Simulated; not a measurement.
# Ta2Si: scans of the energy surface, part 3 of 3

The task, for Ta2Si: break the symmetry and see whether a relaxation comes back.

DFT PBEsol, scalar-relativistic, plane waves, PAW.

### 6 Breaking the symmetry

All atoms moved at random, sigma 0.25 Å a component, cell strained at random, sigma 0.03. Displacements in the unstrained cell, with the mean shift removed:

| atom | ux (Å) | uy (Å) | uz (Å) |
| --- | --- | --- | --- |
| Ta1 | 0.107 | 0.159 | -0.326 |
| Ta2 | 0.410 | -0.144 | 0.172 |
| Ta3 | 0.078 | -0.111 | 0.481 |
| Ta4 | -0.339 | -0.019 | -0.042 |
| Si5 | -0.179 | 0.237 | -0.204 |
| Si6 | -0.077 | -0.122 | -0.080 |

Strain (xx, yy, zz, yz, xz, xy; engineering shear): (0.0098, 0.0230, -0.0321, -0.1364, 0.0050, 0.0610).

### 7 The disturbed cell, one point

File input.yaml:

```yaml
crystal:
  lattice:
    - [-2.9986257337, 2.8735560688, 2.2222201935]
    - [3.0111956386, -3.2172402963, 2.6560160438]
    - [3.1856611955, 3.4042757582, -2.640710193]
  atoms:
    - { symbol: Ta, position: [0.6242370435, 0.7896975375, 0.5434318171] }
    - { symbol: Ta, position: [0.847620696, 0.4379476293, 0.217288093] }
    - { symbol: Ta, position: [0.4142361345, 0.2711501091, 0.4945982984] }
    - { symbol: Ta, position: [0.1514899454, 0.5994102133, 0.7677589625] }
    - { symbol: Si, position: [0.2482062794, 0.1802844566, 0.0094783522] }
    - { symbol: Si, position: [0.7142099012, 0.7215100542, -0.0325555231] }
basis:
  ecutwfc: 420
kpoints:
  mp_grid: { grid: [10, 10, 10] }
hamiltonian:
  xc: pbesol
scf:
  occupations: { method: gaussian, width: 0.15 }
output:
  forces: true
  stress: true
  eigenvalues: true
```

Launch:

```
$ dft run input.yaml --threads 2 --pin off --max-ram 5120MiB --backend cpu --events-out ev --progress --plain --runs-dir out
```

The program printed (excerpt; [...] marks lines left out):

```text
Warning: RAYON_NUM_THREADS=2 ignored (pool sized by the plan → 2); use --threads N
[...]
Pseudopotentials: kind: paw
Pseudopotential: Ta, paw, valence charge 13, recommended cutoff 420 eV (normal), Ta.paw
Pseudopotential: Si, paw, valence charge 4, recommended cutoff 420 eV (normal), Si.paw
Functional definition: PBEsol
[...]
Crystal: 6 atoms, lattice volume = 94.356 Å³
[...]
  atom   3  Ta    -5.95780437     2.63697781   -10.51699233
  atom   4  Ta     4.53913534    -0.32065806    -2.66843756
  atom   5  Si     0.44786540    -6.14489869    -0.35921770
  atom   6  Si     3.84072791     5.74443008     1.64537695
[...]
--- Stress (GPa, compression-positive) ---
       21.633247       2.687950      -0.388088
        2.687951      46.493737      10.419452
       -0.388087      10.419452      43.503276
  P = ⅓ Tr σ = 37.2101 GPa (372.101 kbar)
--- Band table (eV; the first three rows and the last of 504) ---
[...]
```

It took 22 s on 2 threads of AMD EPYC 9R45 (Zen 5), shared host; peak memory 1.4 GiB.

### 8 Relaxation of the disturbed structure

input.yaml, as its differences from that of step 7:

```diff
@@ -24 +24,6 @@
   eigenvalues: true
+relax:
+  adjacent_minimum: "off"
+  f_tol: 0.01
+  max_steps: 80
+  cell: { stress_tol: 0.1 }
```

Launch:

```
$ dft run input.yaml --threads 2 --pin off --max-ram 5120MiB --backend cpu --events-out ev --progress --plain --runs-dir out
```

The program printed:

```text
Warning: RAYON_NUM_THREADS=2 ignored (pool sized by the plan → 2); use --threads N
[... 7 set-up lines as earlier in the session ...]
Crystal: 6 atoms, lattice volume = 94.356 Å³
Basis set: ecut = 420 eV, 1855 PW (Γ), exchange–correlation on 64×72×72 points (8 copies of the dense FFT grid, shifted against one another)
Bands: 36, of which v1, the nominal top of the filled ones, is band 30 counted from 1 (29 counted from 0)
[... 2 set-up lines as earlier in the session ...]
k-points: 504 of 1000 (time reversal used)
[... 10 set-up lines as earlier in the session ...]
SCF iter   1: F=—  HF=-40464.685898 eV  |F-HF|=—  |Δ(HF+E_count)|=         —  Δρ=7.42e-3  dr2=7.53e-2  ethr=1.77e-3  ⟨swp⟩=5.6  Hψ=77458  notcnv=0
preconditioner: auto → Kerker (q_TF=auto, 2.530 Å⁻¹)  [metal: Δε(μ)=0.004 eV  Ē_g=5.430 eV  σ=0.150 eV  W_gap=0.02  n_scr=22 (ndim 8)  ℏωp=20.2 eV  f_vac=0.000  D(μ)=3.18/eV (n_scr^D=18)]
SCF iter   2: F=—  HF=-40464.674173 eV  |F-HF|=—  |Δ(HF+E_count)|=   1.17e-2  Δρ=4.10e-3  dr2=2.00e-2  ethr=1.25e-4  ⟨swp⟩=1.1  Hψ=22210  notcnv=0
SCF iter   3: F=—  HF=-40464.669649 eV  |F-HF|=—  |Δ(HF+E_count)|=   4.52e-3  Δρ=6.81e-4  dr2=6.84e-4  ethr=3.34e-5  ⟨swp⟩=2.0  Hψ=24434  notcnv=0
SCF iter   4: F=—  HF=-40464.669534 eV  |F-HF|=—  |Δ(HF+E_count)|=   1.16e-4  Δρ=2.09e-4  dr2=5.91e-5  ethr=1.14e-6  ⟨swp⟩=2.0  Hψ=24773  notcnv=0
SCF iter   5: F=—  HF=-40464.669528 eV  |F-HF|=—  |Δ(HF+E_count)|=   5.46e-6  Δρ=6.84e-5  dr2=5.73e-6  ethr=9.85e-8  ⟨swp⟩=2.0  Hψ=23475  notcnv=0
SCF iter   6: F=—  HF=-40464.669527 eV  |F-HF|=—  |Δ(HF+E_count)|=   9.60e-7  Δρ=1.56e-5  dr2=4.51e-7  ethr=9.55e-9  ⟨swp⟩=2.0  Hψ=23623  notcnv=0
SCF iter   7: F=-40464.669527 eV  HF=-40464.669527 eV  |F-HF|=3.93e-8  |Δ(HF+E_count)|=   6.99e-8  Δρ=5.65e-6  dr2=5.26e-8  ethr=1.67e-10  ⟨swp⟩=9.0  Hψ=76299  notcnv=0
SCF 1 converged in 7 iterations: F = -40464.669527 eV  dr2 = 5.26e-8
relax step   1: F+E_penalty+E_count = -40464.66952723 eV  Δ(F+E_penalty+E_count) = +0.000e0 eV  max|allowed force component| = 1.052e1 eV/Å  Δτ_max = 0.0000 Å  P = +37.210 GPa  Ω = 94.356 Å³  (7 SCF iters, dr2 threshold 1.00e-7 eV, accepted)
Crystal: 6 atoms, lattice volume = 98.170 Å³
Basis set: ecut = 420 eV, 1927 PW (Γ), exchange–correlation on 64×72×72 points (8 copies of the dense FFT grid, shifted against one another)
[... 2 set-up lines as earlier in the session ...]
SCF iter   1: F=—  HF=-40470.412661 eV  |F-HF|=—  |Δ(HF+E_count)|=         —  Δρ=2.97e-2  dr2=2.06e0  ethr=3.10e-3  ⟨swp⟩=8.1  Hψ=88172  notcnv=0
preconditioner: auto → Kerker (q_TF=auto, 2.513 Å⁻¹)  [metal: Δε(μ)=0.001 eV  Ē_g=5.323 eV  σ=0.150 eV  W_gap=0.01  n_scr=22 (ndim 8)  ℏωp=19.8 eV  f_vac=0.000  D(μ)=3.10/eV (n_scr^D=16)]
SCF iter   2: F=—  HF=-40470.051278 eV  |F-HF|=—  |Δ(HF+E_count)|=   3.61e-1  Δρ=1.63e-2  dr2=6.10e-1  ethr=3.10e-3  ⟨swp⟩=2.0  Hψ=23962  notcnv=0  defer=323
SCF iter   3: F=—  HF=-40469.874866 eV  |F-HF|=—  |Δ(HF+E_count)|=   1.76e-1  Δρ=4.55e-3  dr2=6.25e-2  ethr=1.02e-3  ⟨swp⟩=2.0  Hψ=26809  notcnv=0  defer=359
SCF iter   4: F=—  HF=-40469.862523 eV  |F-HF|=—  |Δ(HF+E_count)|=   1.23e-2  Δρ=1.27e-3  dr2=1.91e-3  ethr=1.04e-4  ⟨swp⟩=2.0  Hψ=24002  notcnv=0  defer=359
SCF iter   5: F=—  HF=-40469.862055 eV  |F-HF|=—  |Δ(HF+E_count)|=   4.68e-4  Δρ=2.71e-4  dr2=1.15e-4  ethr=3.18e-6  ⟨swp⟩=2.0  Hψ=24952  notcnv=0  defer=359
SCF iter   6: F=—  HF=-40469.862033 eV  |F-HF|=—  |Δ(HF+E_count)|=   2.18e-5  Δρ=1.05e-4  dr2=2.75e-5  ethr=1.92e-7  ⟨swp⟩=2.0  Hψ=24627  notcnv=0  defer=359
SCF iter   7: F=—  HF=-40469.862029 eV  |F-HF|=—  |Δ(HF+E_count)|=   4.42e-6  Δρ=2.90e-5  dr2=1.36e-6  ethr=4.58e-8  ⟨swp⟩=2.0  Hψ=23132  notcnv=0  defer=359
SCF iter   8: F=-40469.862029 eV  HF=-40469.862029 eV  |F-HF|=7.51e-8  |Δ(HF+E_count)|=   3.27e-7  Δρ=6.96e-6  dr2=9.98e-8  ethr=1.00e-9  ⟨swp⟩=9.5  Hψ=76387  notcnv=0
SCF 2 converged in 8 iterations: F = -40469.862029 eV  dr2 = 9.98e-8
relax step   2: F+E_penalty+E_count = -40469.86202867 eV  Δ(F+E_penalty+E_count) = -5.193e0 eV  max|allowed force component| = 3.289e0 eV/Å  Δτ_max = 0.1948 Å  P = +4.873 GPa  Ω = 98.170 Å³  energy of the carried Pulay correction = -1.418e-3 eV  (8 SCF iters, dr2 threshold 6.00e-7 eV, accepted)
Crystal: 6 atoms, lattice volume = 95.650 Å³
Basis set: ecut = 420 eV, 1871 PW (Γ), exchange–correlation on 64×72×72 points (8 copies of the dense FFT grid, shifted against one another)
iter 1 solved again at ethr=7.27e-4 eV; its pass at ethr=3.10e-3 eV (dr2=4.36e-1 eV) is discarded
SCF iter   1: F=—  HF=-40471.809029 eV  |F-HF|=—  |Δ(HF+E_count)|=         —  Δρ=1.66e-2  dr2=4.40e-1  ethr=7.27e-4  ⟨swp⟩=1.0  Hψ=110888  notcnv=0
preconditioner: auto → Kerker (q_TF=auto, 2.524 Å⁻¹)  [metal: Δε(μ)=0.003 eV  Ē_g=5.467 eV  σ=0.150 eV  W_gap=0.01  n_scr=18 (ndim 8)  ℏωp=20.1 eV  f_vac=0.000  D(μ)=2.75/eV (n_scr^D=16)]
SCF iter   2: F=—  HF=-40471.731606 eV  |F-HF|=—  |Δ(HF+E_count)|=   7.74e-2  Δρ=9.60e-3  dr2=1.49e-1  ethr=7.27e-4  ⟨swp⟩=1.0  Hψ=18144  notcnv=0
SCF iter   3: F=—  HF=-40471.688205 eV  |F-HF|=—  |Δ(HF+E_count)|=   4.34e-2  Δρ=1.71e-3  dr2=7.49e-3  ethr=2.48e-4  ⟨swp⟩=2.0  Hψ=24807  notcnv=0
SCF iter   4: F=—  HF=-40471.686833 eV  |F-HF|=—  |Δ(HF+E_count)|=   1.37e-3  Δρ=6.34e-4  dr2=3.80e-4  ethr=1.25e-5  ⟨swp⟩=2.0  Hψ=24499  notcnv=0
SCF iter   5: F=—  HF=-40471.686729 eV  |F-HF|=—  |Δ(HF+E_count)|=   1.04e-4  Δρ=9.58e-5  dr2=1.09e-5  ethr=6.34e-7  ⟨swp⟩=2.0  Hψ=24973  notcnv=0
SCF iter   6: F=—  HF=-40471.686727 eV  |F-HF|=—  |Δ(HF+E_count)|=   2.45e-6  Δρ=1.97e-5  dr2=6.14e-7  ethr=1.81e-8  ⟨swp⟩=2.0  Hψ=24912  notcnv=0
SCF iter   7: F=-40471.686727 eV  HF=-40471.686727 eV  |F-HF|=8.02e-8  |Δ(HF+E_count)|=   1.42e-7  Δρ=6.28e-6  dr2=9.16e-8  ethr=1.00e-9  ⟨swp⟩=6.8  Hψ=73746  notcnv=0
SCF 3 converged in 7 iterations: F = -40471.686727 eV  dr2 = 9.16e-8
relax step   3: F+E_penalty+E_count = -40471.68672657 eV  Δ(F+E_penalty+E_count) = -1.825e0 eV  max|allowed force component| = 1.923e0 eV/Å  Δτ_max = 0.1949 Å  P = +2.063 GPa  Ω = 95.650 Å³  energy of the carried Pulay correction = -4.877e-4 eV  (7 SCF iters, dr2 threshold 6.00e-7 eV, accepted)
[... 11 lines left out ...]
relax step   4: F+E_penalty+E_count = -40472.54464245 eV  Δ(F+E_penalty+E_count) = -8.579e-1 eV  max|allowed force component| = 7.829e-1 eV/Å  Δτ_max = 0.1457 Å  P = +1.644 GPa  Ω = 94.396 Å³  energy of the carried Pulay correction = -1.524e-5 eV  (6 SCF iters, dr2 threshold 6.00e-7 eV, accepted)
[... 11 lines left out ...]
relax step   5: F+E_penalty+E_count = -40472.63424323 eV  Δ(F+E_penalty+E_count) = -8.960e-2 eV  max|allowed force component| = 7.629e-2 eV/Å  Δτ_max = 0.0712 Å  P = -0.009 GPa  Ω = 94.875 Å³  energy of the carried Pulay correction = -1.962e-4 eV  (6 SCF iters, dr2 threshold 6.00e-7 eV, accepted)
[... 10 lines left out ...]
relax step   6: F+E_penalty+E_count = -40472.63529020 eV  Δ(F+E_penalty+E_count) = -1.047e-3 eV  max|allowed force component| = 4.295e-3 eV/Å  Δτ_max = 0.0066 Å  P = +0.019 GPa  Ω = 94.886 Å³  energy of the carried Pulay correction = -2.007e-4 eV  (5 SCF iters, dr2 threshold 4.42e-7 eV, accepted)
[... 8 lines left out ...]
relax step   7: F+E_penalty+E_count = -40472.63533805 eV  Δ(F+E_penalty+E_count) = -4.785e-5 eV  max|allowed force component| = 2.215e-4 eV/Å  Δτ_max = 0.0004 Å  P = +0.006 GPa  Ω = 94.888 Å³  energy of the carried Pulay correction = -2.013e-4 eV  (4 SCF iters, dr2 threshold 3.75e-8 eV, accepted)
Basis set: ecut = 420 eV, 1881 PW (Γ), exchange–correlation on 72×72×72 points (8 copies of the dense FFT grid, shifted against one another)
[... 1 set-up line as earlier in the session ...]
iter 1 solved again at ethr=2.39e-7 eV; its pass at ethr=3.10e-3 eV (dr2=1.44e-4 eV) is discarded
SCF iter   1: F=—  HF=-40472.638590 eV  |F-HF|=—  |Δ(HF+E_count)|=         —  Δρ=3.69e-4  dr2=5.63e-6  ethr=2.39e-7  ⟨swp⟩=3.2  Hψ=121226  notcnv=0
SCF iter   2: F=—  HF=-40472.638614 eV  |F-HF|=—  |Δ(HF+E_count)|=   2.39e-5  Δρ=1.89e-4  dr2=1.53e-6  ethr=9.38e-9  ⟨swp⟩=1.6  Hψ=18966  notcnv=0
SCF iter   3: F=—  HF=-40472.638620 eV  |F-HF|=—  |Δ(HF+E_count)|=   6.33e-6  Δρ=3.38e-6  dr2=4.04e-9  ethr=2.56e-9  ⟨swp⟩=2.4  Hψ=33409  notcnv=0
SCF iter   4: F=—  HF=-40472.638620 eV  |F-HF|=—  |Δ(HF+E_count)|=  6.84e-10  Δρ=9.70e-7  dr2=5.73e-10  ethr=1.00e-12  ⟨swp⟩=6.7  Hψ=79372  notcnv=0
SCF iter   5: F=-40472.638620 eV  HF=-40472.638620 eV  |F-HF|=1.02e-10  |Δ(HF+E_count)|=  7.28e-12  Δρ=2.34e-7  dr2=1.20e-10  ethr=1.00e-12  ⟨swp⟩=4.2  Hψ=57977  notcnv=0
SCF 8 converged in 5 iterations: F = -40472.638620 eV  dr2 = 1.20e-10
relax step   8: F+E_penalty+E_count = -40472.63862004 eV  Δ(F+E_penalty+E_count) = -3.282e-3 eV  max|allowed force component| = 3.297e-4 eV/Å  Δτ_max = 0.0000 Å  P = +0.025 GPa  Ω = 94.888 Å³  stress off target by 9.81e-2 GPa  SCF on the basis re-selected at this cell (its energy is not comparable with the rows above)  (5 SCF iters)
basis re-selected at this cell: Δ(F+E_penalty+E_count) = -3.282e-3 eV, ΔP = +0.019 GPa vs the last step (what re-selecting the basis moved, of the pressure what is left beyond the Pulay correction that the steps carried, after the strain that the cell walked since its last selection, with what the two solves' SCF thresholds leave and, on support functions, any second-order correction that the steps lacked; it is no measure of the basis error at this ecutwfc). The dense FFT grid was sized anew with the basis: this SCF ran on 36×36×36 points, the steps before it on 32×36×36, so part of this shift can come from that change (see relax.cell in the input reference). This SCF's stress stands 9.81e-2 GPa from its target on what of the cell is left free (relax.cell.stress_tol is 1.00e-1 GPa) and its largest allowed force component is 3.30e-4 eV/Å (relax.f_tol is 1.00e-2 eV/Å): within both
SCF converged after 5 iterations
Free energy (F): -40472.638620 eV
Harris-Foulkes:  -40472.638620 eV  (|F-HF|=1.02e-10)
Internal energy: -40472.601695 eV  (E = F + TS)
E sigma→0 (E₀):  -40472.620157 eV
Entropy (-TS):   -0.036925 eV (-6.154 meV/atom)
Fermi energy:    17.699263 eV
--- Per-component energies (eV) ---
  E_band       = -408.203287
  E_kinetic    = 1555.882991
  E_local      = -2466.193202  (includes V_loc(G=0)·N_el)
  E_nonlocal   = 119.962633
  E_hartree    = 883.092716
  E_xc         = -983.704059
  E_vxc        = -917.164690  (∫ρ·V_xc dr)
  E_paw        = -34088.730129  (= ΣΔE_a)
  E_vpaw       = -466.877130  (= ΣTr[D̂ρ^β])
  E_aug_tail   = 0.000536  (compensation charges beyond the density's cutoff)
  E_ewald      = -5493.830887
  E_core_change = 0.917707  (= ΣΔE_core)
  E_smearing   = -0.036925  (= −TS)
  E_closure    = 0.000000  (closes the sum)
  Σ components = -40472.638620   (vs F -40472.638620, Δ=0.00e0)
--- Forces (eV/Å), atoms counted from 1 ---
  atom   1  Ta    -0.00021053     0.00006983    -0.00023161
  atom   2  Ta    -0.00013770     0.00003870     0.00009438
  atom   3  Ta     0.00004532    -0.00018663     0.00032966
  atom   4  Ta     0.00007450     0.00004946    -0.00022265
  atom   5  Si    -0.00000598     0.00002643     0.00030590
  atom   6  Si     0.00023439     0.00000220    -0.00027567
  max |Σ_I F_I| component: 1.34e-8 eV/Å
--- Stress (GPa, compression-positive) ---
        0.005047      -0.020347      -0.010298
       -0.020347       0.015905       0.055718
       -0.010298       0.055718       0.053659
  P = ⅓ Tr σ = 0.0249 GPa (0.249 kbar)
--- Band table (eV; the first three rows and the last of 504) ---
  k-point 0: bands = ["-50.0103", "-49.9692", "-49.9249", "-49.9247", "-16.7428", "-16.7353", "-16.7350", "-16.6787", "-16.6783", "-16.6532", "-16.6343", "-16.5174", "-16.4008", "-16.1408", "-16.1130", "-16.1129", "5.6015", "10.1957", "12.7191", "12.9049", "13.4038", "13.4049", "15.1449", "15.1452", "15.1607", "15.1616", "15.1778", "15.6808", "17.8997", "17.9079", "18.6159", "19.0400", "19.0406", "19.2967", "19.2988", "19.4103"]
  k-point 1: bands = ["-50.0088", "-49.9692", "-49.9263", "-49.9249", "-16.7670", "-16.7356", "-16.7154", "-16.6900", "-16.6790", "-16.6357", "-16.6264", "-16.5239", "-16.3857", "-16.1438", "-16.1280", "-16.1136", "5.6871", "10.2520", "12.4546", "12.4949", "13.6417", "13.8104", "14.9322", "15.0508", "15.1270", "15.1575", "15.2648", "15.7038", "17.6804", "17.9421", "18.5206", "18.6724", "18.8958", "19.4059", "19.7607", "19.7883"]
  k-point 2: bands = ["-50.0047", "-49.9688", "-49.9308", "-49.9249", "-16.7806", "-16.7332", "-16.7166", "-16.7051", "-16.6796", "-16.6103", "-16.5980", "-16.5400", "-16.3490", "-16.1674", "-16.1529", "-16.1154", "5.9289", "10.4106", "11.8181", "12.1504", "13.9749", "13.9964", "14.7854", "14.9952", "15.1270", "15.1764", "15.4087", "15.4802", "17.5128", "18.0486", "18.2523", "18.3262", "18.5221", "19.8008", "20.2446", "20.5822"]
  k-point 503: bands = ["-49.9616", "-49.9614", "-49.9543", "-49.9521", "-16.9032", "-16.8516", "-16.7352", "-16.6406", "-16.6404", "-16.5489", "-16.4754", "-16.4246", "-16.2501", "-16.2500", "-16.2215", "-16.2215", "7.7101", "10.4663", "11.3417", "11.3421", "11.9470", "14.0267", "14.0273", "14.4098", "15.4182", "16.2239", "16.6351", "16.6545", "16.6933", "16.6938", "17.4720", "17.9160", "18.4100", "18.4106", "20.4060", "21.1907"]
--- Relaxed structure (7 steps of the walk, 7 accepted, 1 SCFs on fresh bases) ---
  F+E_penalty+E_count = -40472.63862004 eV   max|allowed force component| = 3.297e-4 eV/Å   (the final SCF, on the basis selected at the relaxed cell)
  cell:  # Å, volume = 94.8879 Å³
    - [-3.0680479331285784, 3.067467831097505, 2.519020552110233]
    - [3.068230918362355, -3.0684456596951026, 2.5205027766023482]
    - [3.0685255529435875, 3.068918179617993, -2.5202754015435365]
  atoms:
    - { symbol: Ta, position: [0.6629783524025397, 0.8369181751006027, 0.49998843893536915] }
    - { symbol: Ta, position: [0.8370182238401793, 0.33701410892869965, 0.1739676644552615] }
    - { symbol: Ta, position: [0.33702095666031623, 0.16308209183207298, 0.5000133829305791] }
    - { symbol: Ta, position: [0.16298276026539854, 0.6629873402810244, 0.826031663102636] }
    - { symbol: Si, position: [0.24998841563527346, 0.24996372446299944, -3.6010222549735614e-5] }
    - { symbol: Si, position: [0.7500112911962927, 0.7500345593946003, 3.486089870406318e-5] }
```

Run time: 3.3 min. Hardware: 2 threads of AMD EPYC 9R45 (Zen 5), shared host; peak memory 1.5 GiB.

The steps of the relaxation:

```csv
step,energy from step 1 (eV/cell),largest force component (eV/Å),pressure (GPa),volume (Å³)
1,0.0000,10.5170,37.21,94.36
2,-5.1925,3.2886,4.87,98.17
3,-7.0172,1.9233,2.06,95.65
4,-7.8751,0.7829,1.64,94.40
5,-7.9647,0.0763,-0.01,94.87
6,-7.9658,0.0043,0.02,94.89
7,-7.9658,0.0002,0.01,94.89
8,-7.9691,0.0003,0.02,94.89
```

Step 1 is the start. Step 8 repeats the geometry before it on a plane-wave basis chosen anew for that cell, so its energy need not be comparable with the rows above.

|  | before | after | change |
| --- | --- | --- | --- |
| a (Å) | 4.710 | 5.017 | +6.5 % |
| b (Å) | 5.145 | 5.018 | -2.5 % |
| c (Å) | 5.358 | 5.019 | -6.3 % |
| α (°) | 107.68 | 104.61 | -2.8 % |
| β (°) | 102.91 | 104.61 | +1.6 % |
| γ (°) | 120.70 | 119.71 | -0.8 % |
| volume (Å³/atom) | 15.73 | 15.81 | +0.6 % |
| shortest distance (Å) | 2.201 | 2.520 | +14.5 % |
| space group (0.01 Å) | P1 | I4/mcm | changed |

### 9 What came out

What follows sums up all 3 parts. Changes of volume or cell count from the first structure of part 1.

```
                                                                           quantity                                        value
                  cost of the disturbance (test of stability by relaxation, step 3)                                17.8 meV/atom
end of the relaxation, from the reference (test of stability by relaxation, step 3)                                -0.0 meV/atom
                        final space group (test of stability by relaxation, step 3)  I4/mcm (tolerance 0.05 Å; reference I4/mcm)
                            volume change (test of stability by relaxation, step 3)                                      +0.00 %
                    cost of the disturbance (symmetry broken, then relaxed, step 6)                              1328.2 meV/atom
  end of the relaxation, from the reference (symmetry broken, then relaxed, step 6)                                +0.0 meV/atom
                          final space group (symmetry broken, then relaxed, step 6)  I4/mcm (tolerance 0.05 Å; reference I4/mcm)
                              volume change (symmetry broken, then relaxed, step 6)                                      -0.01 %
```

What this shows: Test of stability by relaxation, step 3: the relaxation returns to the undisturbed structure, within 1.5 meV/atom: a sign of a true local minimum against this disturbance. Symmetry broken, then relaxed, step 6: the relaxation returns to the undisturbed structure, within 1.5 meV/atom: a sign of a true local minimum against this disturbance. Spin-orbit coupling is left out for Ta.
